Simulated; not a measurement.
# F on WS2 (001)

Aim: for WS2, prepare the clean (001) slab, then compare the adsorption sites of F.

Method: DFT PBE+D3(BJ), scalar-relativistic, plane waves, PAW.

3 further runs of the same task are left out: 1 that didn't finish, 2 set aside as unsound or not needed.

## (1) Starting point

Symmetry: R3m, No. 160, trigonal system. Conventional cell: a = 3.157 Å, b = 3.157 Å, c = 18.118 Å, α = 90.00°, β = 90.00°, γ = 120.00°. Around W (site symmetry 3m) lie 6 S at 2.41 Å. S (site symmetry 3m) is surrounded by 3 W at 2.41 Å.

Structure file:

```cif
data_structure
_symmetry_space_group_name_H-M 'P 1'
_symmetry_Int_Tables_number 1
_cell_length_a 6.3084
_cell_length_b 6.3084
_cell_length_c 6.3084
_cell_angle_alpha 28.983
_cell_angle_beta 28.983
_cell_angle_gamma 28.983
_cell_volume 52.13
loop_
_atom_site_label
_atom_site_type_symbol
_atom_site_fract_x
_atom_site_fract_y
_atom_site_fract_z
_atom_site_occupancy
W1 W 0.99934 0.99934 0.99934 1
S1 S 0.75278 0.75278 0.75278 1
S2 S 0.57918 0.57918 0.57918 1
```

It is the result of an earlier relaxation at this level (volume 17.38 Å³/atom; gap on the mesh: 0.91 eV).

## (2) Cutting the slab

Miller indices refer to the conventional cell of the relaxed bulk, R3m (No. 160): a = 3.157 Å, b = 3.157 Å, c = 18.118 Å, α = 90.00°, β = 90.00°, γ = 120.00°.

A (001) slab, 9.2 Å thick as cut, with 17 Å of vacuum, in a 2×2 surface cell; its outer planes are S (top) and S (bottom).

The slab as cut. Its planes from the bottom up:

| plane | atoms per cell | height over the lowest (Å) |
| --- | --- | --- |
| 1 | S4 | 0.00 |
| 2 | W4 | 1.57 |
| 3 | S4 | 3.15 |
| 4 | S4 | 6.04 |
| 5 | W4 | 7.61 |
| 6 | S4 | 9.18 |

## (3) The clean surface, relaxed

The input, input.yaml:

```yaml
crystal:
  lattice:
    - [6.3144062686, 0.0, 0.0]
    - [-3.1572031343, 5.4684362384, 0.0]
    - [0.0, 0.0, 26.1845726553]
  atoms:
    - { symbol: S, position: [0.6666666667, 0.3333333333, 0.3246186261] }
    - { symbol: S, position: [0.6666666667, 0.8333333333, 0.3246186261] }
    - { symbol: S, position: [0.1666666667, 0.3333333333, 0.3246186261] }
    - { symbol: S, position: [0.1666666667, 0.8333333333, 0.3246186261] }
    - { symbol: W, position: [0.3333333333, 0.1666666667, 0.3847013233] }
    - { symbol: W, position: [0.3333333333, 0.6666666667, 0.3847013233] }
    - { symbol: W, position: [0.8333333333, 0.1666666667, 0.3847013233] }
    - { symbol: W, position: [0.8333333333, 0.6666666667, 0.3847013233] }
    - { symbol: S, position: [0.6666666667, 0.3333333333, 0.4447377004] }
    - { symbol: S, position: [0.6666666667, 0.8333333333, 0.4447377004] }
    - { symbol: S, position: [0.1666666667, 0.3333333333, 0.4447377004] }
    - { symbol: S, position: [0.1666666667, 0.8333333333, 0.4447377004] }
    - { symbol: S, position: [0.0, 0.5, 0.5552622996] }
    - { symbol: S, position: [0.0, 0.0, 0.5552622996] }
    - { symbol: S, position: [0.5, 0.5, 0.5552622996] }
    - { symbol: S, position: [0.5, 0.0, 0.5552622996] }
    - { symbol: W, position: [0.6666666667, 0.3333333333, 0.6153449969] }
    - { symbol: W, position: [0.6666666667, 0.8333333333, 0.6153449969] }
    - { symbol: W, position: [0.1666666667, 0.3333333333, 0.6153449969] }
    - { symbol: W, position: [0.1666666667, 0.8333333333, 0.6153449969] }
    - { symbol: S, position: [0.0, 0.5, 0.6753813739] }
    - { symbol: S, position: [0.0, 0.0, 0.6753813739] }
    - { symbol: S, position: [0.5, 0.5, 0.6753813739] }
    - { symbol: S, position: [0.5, 0.0, 0.6753813739] }
basis:
  ecutwfc: 420
kpoints:
  mp_grid: { grid: [6, 6, 1] }
hamiltonian:
  xc: pbe
  dispersion: d3bj
scf:
  occupations: { method: gaussian, width: 0.05 }
output:
  forces: true
  eigenvalues: true
  write_density: true
  write_potential: true
  elf: true
  volumetric_format: npy
relax:
  adjacent_minimum: "off"
  f_tol: 0.03
  max_steps: 70
  constraints: [{ sites: [0, 1, 2, 3, 4, 5, 6, 7, 8, 9, 10, 11] }]
efield:
  axis: 3
  dipole_correction: true
  ramp_width: 0.04
```

Started as:

```sh
$ dft run input.yaml --threads 4 --pin off --max-ram 10240MiB --backend cpu --events-out ev --progress --plain --runs-dir out
```

Standard output:

```text
Warning: RAYON_NUM_THREADS=4 ignored (pool sized by the plan → 4); use --threads N
Engine: dft, x86_64-unknown-linux-gnu
Pseudopotentials: kind: paw
Pseudopotential: S, paw, valence charge 6, recommended cutoff 420 eV (normal), S.paw
Pseudopotential: W, paw, valence charge 14, recommended cutoff 420 eV (normal), W.paw
Functional definition: PBE
  parameter kappa = 0.804
  parameter beta = 0.06672455060314922
  exchange = pbe_x(kappa = kappa, mu = beta*pi^2/3)
  correlation = pbe_c(beta = beta)
Crystal: 24 atoms, lattice volume = 904.151 Å³
Basis set: ecut = 420 eV, 17667 PW (Γ), exchange–correlation on 90×90×360 points (8 copies of the dense FFT grid, shifted against one another)
Bands: 128, of which v1, the nominal top of the filled ones, is band 104 counted from 1 (103 counted from 0)
Symmetry: 24 space group operations
Space group: P3m1 (ITA 156), of the structure as read, at distance tolerance 9.7e-5 Å
k-points: 7 of 36 (time reversal used)
Non-local potential: S, projectors of the file, l = 0: 2, l = 1: 2, l = 2: 2
Non-local potential: W, projectors of the file, l = 0: 3, l = 1: 2, l = 2: 2, l = 3: 1
PAW form: soft (Blöchl's): semilocal exchange-correlation on the pseudo side does not see the compensation charge
PAW one-centre angular grid: S, 110 points (default); XC on 64 Gauss nodes
PAW one-centre angular grid: W, 590 points (default); XC on 64 Gauss nodes
Initial density: superposition of atomic densities (neutral atoms: chi_scale 0, normalization atom), corrected by the library's trained network
Initial wavefunctions: pseudopotential atomic-orbital guess
Functional: x = pbe(κ = 0.804, μ = 0.2195149727645171), c = pbe(β = 0.06672455060314922)
SCF iter   1: F=—  HF=-97539.979424 eV  |F-HF|=—  |Δ(HF+E_count)|=         —  Δρ=3.78e-3  dr2=1.61e-1  ethr=1.77e-3  p=-0.002 e·Å  D=-3.74e-4 V/Å  ΔV_dip=0.01 eV  dr2_dipole=1.10e-3  V_vac-E_F(+/−)=4.71/4.70 eV  ⟨swp⟩=8.0  Hψ=4315  notcnv=0
efield: sawtooth ramp at fractional position 0.9800 (placed from the atoms, in the widest stretch of the axis that holds none; the zero of the levels goes with the place), width 0.0400; the density the first Hamiltonian is built on has a dipole p = -0.002 e·Å; the dipole correction subtracts the counter field D = -3.74e-4 V/Å, which shifts the + side's vacuum level by +0.01 eV against the − side's; the planar-averaged density in the ramp window peaks in size at 3.4e-5 e/Å³
preconditioner: auto → Resta (q_TF=auto, 2.136 Å⁻¹)  ε∞=4.1  [insulator: Δε(μ)=1.347 eV  Ē_g=8.389 eV  σ=0.050 eV  W_gap=1.00  n_scr=148 (ndim 8)  ℏωp=14.8 eV  f_vac=0.523  D(μ)=0.00/eV (n_scr^D=0)  ε∞_Penn≈4.1  vacuum switching on, ρ_ref=5.1e-3 e/Å³]
SCF iter   2: F=—  HF=-97539.998921 eV  |F-HF|=—  |Δ(HF+E_count)|=   1.95e-2  Δρ=2.06e-3  dr2=4.53e-2  ethr=7.74e-5  p=0.011 e·Å  D=2.21e-3 V/Å  ΔV_dip=-0.06 eV  dr2_dipole=1.17e-5  V_vac-E_F(+/−)=4.66/4.72 eV  ⟨swp⟩=2.6  Hψ=1690  notcnv=0  defer=101
SCF iter   3: F=—  HF=-97540.008118 eV  |F-HF|=—  |Δ(HF+E_count)|=   9.20e-3  Δρ=1.25e-3  dr2=6.91e-3  ethr=2.18e-5  p=0.010 e·Å  D=1.99e-3 V/Å  ΔV_dip=-0.05 eV  dr2_dipole=6.89e-5  V_vac-E_F(+/−)=4.60/4.65 eV  ⟨swp⟩=2.1  Hψ=1209  notcnv=0  defer=101
SCF iter   4: F=—  HF=-97540.016376 eV  |F-HF|=—  |Δ(HF+E_count)|=   8.26e-3  Δρ=4.47e-4  dr2=3.31e-3  ethr=3.32e-6  p=0.015 e·Å  D=2.92e-3 V/Å  ΔV_dip=-0.08 eV  dr2_dipole=1.68e-6  V_vac-E_F(+/−)=4.56/4.63 eV  ⟨swp⟩=2.3  Hψ=1345  notcnv=0  defer=101
SCF iter   5: F=—  HF=-97540.016713 eV  |F-HF|=—  |Δ(HF+E_count)|=   3.37e-4  Δρ=9.14e-5  dr2=1.14e-4  ethr=1.59e-6  p=0.015 e·Å  D=3.00e-3 V/Å  ΔV_dip=-0.08 eV  dr2_dipole=3.96e-7  V_vac-E_F(+/−)=4.53/4.60 eV  ⟨swp⟩=2.0  Hψ=1190  notcnv=0  defer=101
SCF iter   6: F=—  HF=-97540.016714 eV  |F-HF|=—  |Δ(HF+E_count)|=   9.65e-7  Δρ=2.82e-5  dr2=3.42e-5  ethr=5.46e-8  p=0.015 e·Å  D=3.09e-3 V/Å  ΔV_dip=-0.08 eV  dr2_dipole=3.12e-7  V_vac-E_F(+/−)=4.51/4.60 eV  ⟨swp⟩=2.9  Hψ=1498  notcnv=0  defer=101
SCF iter   7: F=-97540.016707 eV  HF=-97540.016710 eV  |F-HF|=2.57e-6  |Δ(HF+E_count)|=   3.80e-6  Δρ=9.50e-6  dr2=2.88e-6  ethr=1.08e-8  p=0.015 e·Å  D=3.04e-3 V/Å  ΔV_dip=-0.08 eV  dr2_dipole=4.80e-7  V_vac-E_F(+/−)=4.51/4.59 eV  ⟨swp⟩=21.9  Hψ=9897  notcnv=0
SCF 1 converged in 7 iterations: F = -97540.016707 eV  dr2 = 2.88e-6
  Residual-converged pass: ⟨swp⟩=1.0  Hψ=924  notcnv=0  max |occ|·‖R‖ = 7.0e-9 eV (tolerance 1.0e-8 eV)  dr2=2.88e-6  dr2_onsite=1.59e-8  max |Δocc| = 3.1e-86
relax step   1: F+E_penalty+E_count = -97540.01670742 eV  Δ(F+E_penalty+E_count) = +0.000e0 eV  max|allowed force component| = 7.938e-2 eV/Å  Δτ_max = 0.0000 Å  (7 SCF iters, dr2 threshold 2.25e-5 eV, accepted)
Initial density: handed on by an earlier stage of this run
Initial wavefunctions: those handed on with the density
iter 1 solved again at ethr=1.35e-5 eV; its pass at ethr=3.10e-3 eV (dr2=2.80e-2 eV) is discarded
SCF iter   1: F=—  HF=-97540.021315 eV  |F-HF|=—  |Δ(HF+E_count)|=         —  Δρ=2.10e-3  dr2=2.82e-2  ethr=1.35e-5  p=0.015 e·Å  D=3.04e-3 V/Å  ΔV_dip=-0.08 eV  dr2_dipole=1.38e-3  V_vac-E_F(+/−)=4.52/4.60 eV  ⟨swp⟩=3.0  Hψ=2998  notcnv=0  defer=98
efield: sawtooth ramp at fractional position 0.9800 (handed on by an earlier solve), width 0.0400; the density the first Hamiltonian is built on has a dipole p = 0.015 e·Å; the dipole correction subtracts the counter field D = 3.04e-3 V/Å, which shifts the + side's vacuum level by -0.08 eV against the − side's; the planar-averaged density in the ramp window peaks in size at 1.6e-6 e/Å³
preconditioner: auto → Resta (q_TF=auto, 2.136 Å⁻¹)  ε∞=4.1  [insulator: Δε(μ)=1.374 eV  Ē_g=8.408 eV  σ=0.050 eV  W_gap=1.00  n_scr=148 (ndim 8)  ℏωp=14.8 eV  f_vac=0.521  D(μ)=0.00/eV (n_scr^D=0)  ε∞_Penn≈4.1  vacuum switching on, ρ_ref=5.1e-3 e/Å³]
SCF iter   2: F=—  HF=-97540.018687 eV  |F-HF|=—  |Δ(HF+E_count)|=   2.63e-3  Δρ=1.01e-3  dr2=8.09e-3  ethr=1.35e-5  p=0.001 e·Å  D=2.37e-4 V/Å  ΔV_dip=-0.01 eV  dr2_dipole=9.79e-4  V_vac-E_F(+/−)=4.58/4.59 eV  ⟨swp⟩=2.0  Hψ=1105  notcnv=0  defer=98
SCF iter   3: F=—  HF=-97540.018157 eV  |F-HF|=—  |Δ(HF+E_count)|=   5.30e-4  Δρ=5.91e-4  dr2=3.59e-3  ethr=3.89e-6  p=0.016 e·Å  D=3.12e-3 V/Å  ΔV_dip=-0.08 eV  dr2_dipole=3.81e-4  V_vac-E_F(+/−)=4.52/4.60 eV  ⟨swp⟩=2.0  Hψ=1215  notcnv=0  defer=98
SCF iter   4: F=—  HF=-97540.017898 eV  |F-HF|=—  |Δ(HF+E_count)|=   2.59e-4  Δρ=6.77e-5  dr2=5.64e-5  ethr=1.73e-6  p=0.013 e·Å  D=2.51e-3 V/Å  ΔV_dip=-0.07 eV  dr2_dipole=8.75e-6  V_vac-E_F(+/−)=4.53/4.60 eV  ⟨swp⟩=2.0  Hψ=1113  notcnv=0  defer=98
SCF iter   5: F=—  HF=-97540.017650 eV  |F-HF|=—  |Δ(HF+E_count)|=   2.47e-4  Δρ=4.26e-5  dr2=5.24e-5  ethr=2.71e-8  p=0.014 e·Å  D=2.83e-3 V/Å  ΔV_dip=-0.07 eV  dr2_dipole=1.62e-6  V_vac-E_F(+/−)=4.53/4.60 eV  ⟨swp⟩=3.0  Hψ=1702  notcnv=0  defer=98
SCF iter   6: F=—  HF=-97540.017645 eV  |F-HF|=—  |Δ(HF+E_count)|=   5.52e-6  Δρ=8.98e-6  dr2=1.47e-6  ethr=2.52e-8  p=0.014 e·Å  D=2.84e-3 V/Å  ΔV_dip=-0.07 eV  dr2_dipole=2.72e-7  V_vac-E_F(+/−)=4.52/4.60 eV  ⟨swp⟩=2.0  Hψ=1178  notcnv=0  defer=98
SCF iter   7: F=—  HF=-97540.017645 eV  |F-HF|=—  |Δ(HF+E_count)|=   2.02e-7  Δρ=6.15e-6  dr2=2.34e-6  ethr=7.07e-10  p=0.015 e·Å  D=2.92e-3 V/Å  ΔV_dip=-0.08 eV  dr2_dipole=1.17e-7  V_vac-E_F(+/−)=4.52/4.60 eV  ⟨swp⟩=3.0  Hψ=1647  notcnv=0  defer=98
SCF iter   8: F=-97540.017645 eV  HF=-97540.017645 eV  |F-HF|=6.19e-8  |Δ(HF+E_count)|=   1.79e-7  Δρ=2.19e-6  dr2=7.70e-8  ethr=4.81e-11  p=0.015 e·Å  D=2.92e-3 V/Å  ΔV_dip=-0.08 eV  dr2_dipole=1.14e-8  V_vac-E_F(+/−)=4.52/4.60 eV  ⟨swp⟩=18.9  Hψ=8895  notcnv=0
SCF 2 converged in 8 iterations: F = -97540.017645 eV  dr2 = 7.70e-8
relax step   2: F+E_penalty+E_count = -97540.01764470 eV  Δ(F+E_penalty+E_count) = -9.373e-4 eV  max|allowed force component| = 2.793e-2 eV/Å  Δτ_max = 0.0427 Å  (8 SCF iters, accepted)
SCF converged after 8 iterations
Free energy (F): -97540.017645 eV
Harris-Foulkes:  -97540.017645 eV  (|F-HF|=6.19e-8)
Internal energy: -97540.017645 eV  (E = F + TS)
E sigma→0 (E₀):  -97540.017645 eV
Fermi energy:    3.344465 eV
Dipole field:    D = 0.002988 V/Å  (p = 0.014932 e·Å, saw-weighted, corrected)
Work function:   Φ+ = 4.5218 eV   Φ− = 4.6001 eV
Levels:          The Fermi level and band energies are counted from a zero that moves with the ramp; work functions are not
--- Per-component energies (eV) ---
  E_band       = -3336.080722
  E_kinetic    = 5334.832366
  E_local      = -172943.972245  (includes V_loc(G=0)·N_el)
  E_nonlocal   = 458.884433
  E_hartree    = 84108.932188
  E_xc         = -3699.080270
  E_vxc        = -3322.686011  (∫ρ·V_xc dr)
  E_paw        = -78105.218734  (= ΣΔE_a)
  E_vpaw       = -1080.936996  (= ΣTr[D̂ρ^β])
  E_aug_tail   = -0.000504  (compensation charges beyond the density's cutoff)
  E_efield     = 0.000022  (sawtooth field / dipole correction)
  E_vefield    = -0.011973  (∫n·V_field dr)
  E_ewald      = 67314.486991
  E_disp       = -8.881892  (pairwise vdW)
  E_smearing   = -0.000000  (= −TS)
  E_closure    = 0.000000  (closes the sum)
  Σ components = -97540.017645   (vs F -97540.017645, Δ=0.00e0)
--- Forces (eV/Å), atoms counted from 1 ---
  atom   1  S      0.00000000     0.00000000    -0.06721836
  atom   2  S      0.00000000     0.00000000    -0.06721836
  atom   3  S     -0.00000000     0.00000000    -0.06721836
  atom   4  S      0.00000000     0.00000000    -0.06721836
  atom   5  W      0.00000000    -0.00000000     0.04459479
  atom   6  W      0.00000000    -0.00000000     0.04459479
  atom   7  W      0.00000000    -0.00000000     0.04459479
  atom   8  W      0.00000000    -0.00000000     0.04459479
  atom   9  S     -0.00000000     0.00000000     0.02972806
  atom  10  S      0.00000000     0.00000000     0.02972806
  atom  11  S     -0.00000000     0.00000000     0.02972806
  atom  12  S     -0.00000000     0.00000000     0.02972806
  atom  13  S     -0.00000000     0.00000000     0.00210179
  atom  14  S     -0.00000000     0.00000000     0.00210179
  atom  15  S      0.00000000     0.00000000     0.00210179
  atom  16  S      0.00000000     0.00000000     0.00210179
  atom  17  W      0.00000000    -0.00000000     0.01865932
  atom  18  W      0.00000000    -0.00000000     0.01865932
  atom  19  W      0.00000000    -0.00000000     0.01865932
  atom  20  W      0.00000000    -0.00000000     0.01865932
  atom  21  S      0.00000000     0.00000000    -0.02792503
  atom  22  S      0.00000000     0.00000000    -0.02792503
  atom  23  S      0.00000000     0.00000000    -0.02792503
  atom  24  S     -0.00000000     0.00000000    -0.02792503
  max |Σ_I F_I| component: 2.38e-4 eV/Å
--- Band table (eV; the first three rows and the last of 7) ---
  k-point 0: bands = ["-71.7432", "-71.7244", "-71.7244", "-71.7244", "-71.6688", "-71.6499", "-71.6499", "-71.6499", "-36.2208", "-36.2208", "-36.2208", "-36.1498", "-36.1498", "-36.1498", "-36.0417", "-35.9742", "-35.9742", "-35.9742", "-35.9686", "-35.9453", "-35.9453", "-35.9453", "-35.9009", "-35.9009", "-35.9009", "-35.8736", "-35.8736", "-35.8736", "-35.8600", "-35.8600", "-35.7881", "-35.7881", "-12.7304", "-12.5757", "-11.1403", "-10.8768", "-10.4990", "-10.4990", "-10.4990", "-10.4099", "-10.4099", "-10.4099", "-10.2604", "-10.2604", "-10.2604", "-10.1771", "-10.1771", "-10.1771", "-4.5632", "-4.4214", "-4.4214", "-4.4214", "-4.3236", "-4.3236", "-4.3236", "-3.9602", "-3.1347", "-3.1347", "-3.1347", "-2.9796", "-2.9796", "-2.9796", "-2.3765", "-2.3765", "-2.3765", "-2.1533", "-2.1533", "-2.1533", "-1.2402", "-1.2402", "-1.2402", "-1.1647", "-1.1647", "-1.1647", "-0.6392", "-0.6392", "-0.5886", "-0.5886", "-0.5526", "-0.1802", "-0.1802", "-0.1802", "0.1767", "0.1767", "0.1767", "0.6037", "0.6067", "0.6067", "0.6656", "0.6656", "0.9183", "0.9183", "0.9183", "1.0539", "1.0539", "1.0539", "1.1966", "1.1966", "1.1966", "1.3123", "1.3123", "1.3123", "1.8819", "2.6578", "5.0945", "5.0945", "5.1363", "5.1363", "5.1363", "5.1635", "5.1635", "5.2076", "5.2076", "5.2076", "5.2620", "5.2620", "5.3448", "5.3448", "5.4951", "5.4951", "5.4951", "5.6528", "5.6528", "5.6528", "6.1420", "6.1420", "6.1420", "6.3980"]
[... 3 lines left out ...]
--- Relaxed structure (2 steps of the walk, 2 accepted, 0 SCFs on fresh bases) ---
  F+E_penalty+E_count = -97540.01764470 eV   max|allowed force component| = 2.793e-2 eV/Å
  atoms:
    - { symbol: S, position: [0.6666666666666666, 0.3333333333333333, 0.3246186261] }
    - { symbol: S, position: [0.6666666666666666, 0.8333333333333335, 0.3246186261] }
    - { symbol: S, position: [0.16666666666666666, 0.3333333333333333, 0.3246186261] }
    - { symbol: S, position: [0.16666666666666669, 0.8333333333333335, 0.3246186261] }
    - { symbol: W, position: [0.3333333333333334, 0.16666666666666663, 0.3847013233] }
    - { symbol: W, position: [0.3333333333333335, 0.6666666666666666, 0.3847013233] }
    - { symbol: W, position: [0.8333333333333333, 0.16666666666666663, 0.3847013233] }
    - { symbol: W, position: [0.8333333333333333, 0.6666666666666666, 0.3847013233] }
    - { symbol: S, position: [0.6666666666666666, 0.3333333333333333, 0.4447377004] }
    - { symbol: S, position: [0.6666666666666666, 0.8333333333333335, 0.4447377004] }
    - { symbol: S, position: [0.16666666666666666, 0.3333333333333333, 0.4447377004] }
    - { symbol: S, position: [0.16666666666666669, 0.8333333333333335, 0.4447377004] }
    - { symbol: S, position: [2.7755575615628914e-17, 0.49999999999999994, 0.5566321398469766] }
    - { symbol: S, position: [2.8580168952071757e-17, -3.8549410576903354e-17, 0.5566321398469766] }
    - { symbol: S, position: [0.5, 0.49999999999999994, 0.5566321398469766] }
    - { symbol: S, position: [0.5, -3.854941057690335e-17, 0.5566321398469766] }
    - { symbol: W, position: [0.6666666666666666, 0.3333333333333333, 0.616754680146216] }
    - { symbol: W, position: [0.6666666666666666, 0.8333333333333335, 0.616754680146216] }
    - { symbol: W, position: [0.16666666666666666, 0.3333333333333333, 0.616754680146216] }
    - { symbol: W, position: [0.16666666666666669, 0.8333333333333335, 0.616754680146216] }
    - { symbol: S, position: [2.7755575615628914e-17, 0.49999999999999994, 0.6770129938124247] }
    - { symbol: S, position: [2.8719333456027654e-17, -3.854941057690335e-17, 0.6770129938124247] }
    - { symbol: S, position: [0.5, 0.49999999999999994, 0.6770129938124247] }
    - { symbol: S, position: [0.5, -3.854941057690335e-17, 0.6770129938124247] }
```

Wall time 65 s (4 threads of Intel Xeon Platinum 8259CL at 2.50GHz (Skylake/Cascade Lake), shared host); peak memory 2.6 GiB.

The steps of the relaxation:

```csv
step,E - E(step 1) (eV/cell),largest force component (eV/Å)
1,0.0000,0.0794
2,-0.0009,0.0279
```

Step 1 is the start.

The cell repeats along c, and a dipole correction in the vacuum removes the field between the copies.

Atoms 1, 2, 3, 4, 5, 6, 7, 8, 9, 10, 11, 12 (counted from 1; the input counts from 0) are held at their places.

This gives gap on the mesh 1.38 eV; ionisation potential 5.21 eV (top face), 5.29 eV (bottom face); electron affinity 3.83 eV (top face), 3.91 eV (bottom face); dipole along +c 0.015 e·Å per cell.

Plane-averaged electrostatic potential energy of an electron across the slab, counted from the valence-band top:

(z (Å), V (eV)): (2.62, 5.29), (2.91, 5.29), (3.49, 5.29), (3.78, 5.29), (4.36, 5.29), (4.66, 5.29), (5.24, 5.29), (5.53, 5.28), (6.11, 5.26), (6.40, 5.22), (6.98, 4.86), (7.27, 4.21), (7.86, -1.57), (8.15, -6.34), (8.73, -8.58), (9.02, -7.54), (9.60, -12.94), (9.89, -17.38), (10.18, -17.94), (10.76, -8.92), (11.06, -7.27), (11.64, -8.47), (11.93, -7.08), (12.51, 1.75), (12.80, 3.71), (13.38, 3.81), (13.67, 2.08), (14.26, -6.81), (14.55, -8.45), (15.13, -7.45), (15.42, -8.42), (16.00, -17.74), (16.29, -17.77), (16.58, -13.72), (17.17, -7.35), (17.46, -8.57), (18.04, -6.86), (18.33, -2.45), (18.91, 3.98), (19.20, 4.72), (19.78, 5.13), (20.07, 5.18), (20.66, 5.20), (20.95, 5.21), (21.53, 5.21), (21.82, 5.21), (22.40, 5.21), (22.69, 5.21), (23.28, 5.21), (23.57, 5.21)

Density in a lattice plane of the grid's cell (edges 6.31 and 26.18 Å, at 0.333 of the third edge), which holds S and W.

Values in e/Å³, 12 rows by 6 columns:
```
0.00 0.00 0.00 0.00 0.00 0.00
0.00 0.00 0.00 0.00 0.00 0.00
0.01 0.00 0.01 0.01 0.00 0.01
0.47 0.27 0.46 0.47 0.27 0.46
0.42 1.29 0.42 0.42 1.29 0.42
0.05 0.11 0.05 0.05 0.11 0.05
0.42 0.95 0.42 0.42 0.95 0.42
0.46 0.51 0.47 0.46 0.51 0.47
0.01 0.02 0.01 0.01 0.02 0.01
0.00 0.00 0.00 0.00 0.00 0.00
0.00 0.00 0.00 0.00 0.00 0.00
0.00 0.00 0.00 0.00 0.00 0.00
```
Columns run along the first of these edges and rows up along the second, over one cell in 6 and 12 even steps from the bottom left corner. Atoms in the plane (fractional): S at (0.67, 0.32), S at (0.17, 0.32), S at (0.67, 0.44), S at (0.17, 0.44), W at (0.67, 0.62), W at (0.17, 0.62).

ELF in the same plane.

Ten even steps from ' ' (0.00) to '@' (0.91):
```
            
            
            
            
            
**  ****  **
++====++====
::**::::**::
##..####..##
  ==    ==  
##  ####  ##
::==::::==::
++##++++##++
**@@****@@**
  **    **  
            
            
            
            
            
```
Columns run along the first of these edges and rows up along the second, over one cell in 6 and 20 even steps from the bottom left corner. Atoms in the plane (fractional): S at (0.67, 0.32), S at (0.17, 0.32), S at (0.67, 0.44), S at (0.17, 0.44), W at (0.67, 0.62), W at (0.17, 0.62).

Both are smooth fields of the valence electrons: close to the nuclei they are not physical.

Maxima of ELF outside the ion cores: 0.96 beside S, off the lines to its neighbours, 0.9 Å from S; 0.87 on the S–W line, 0.8 Å from S; 0.87 in the shell around S, 0.8 Å from S.

(Continued in part 2 of 3.)
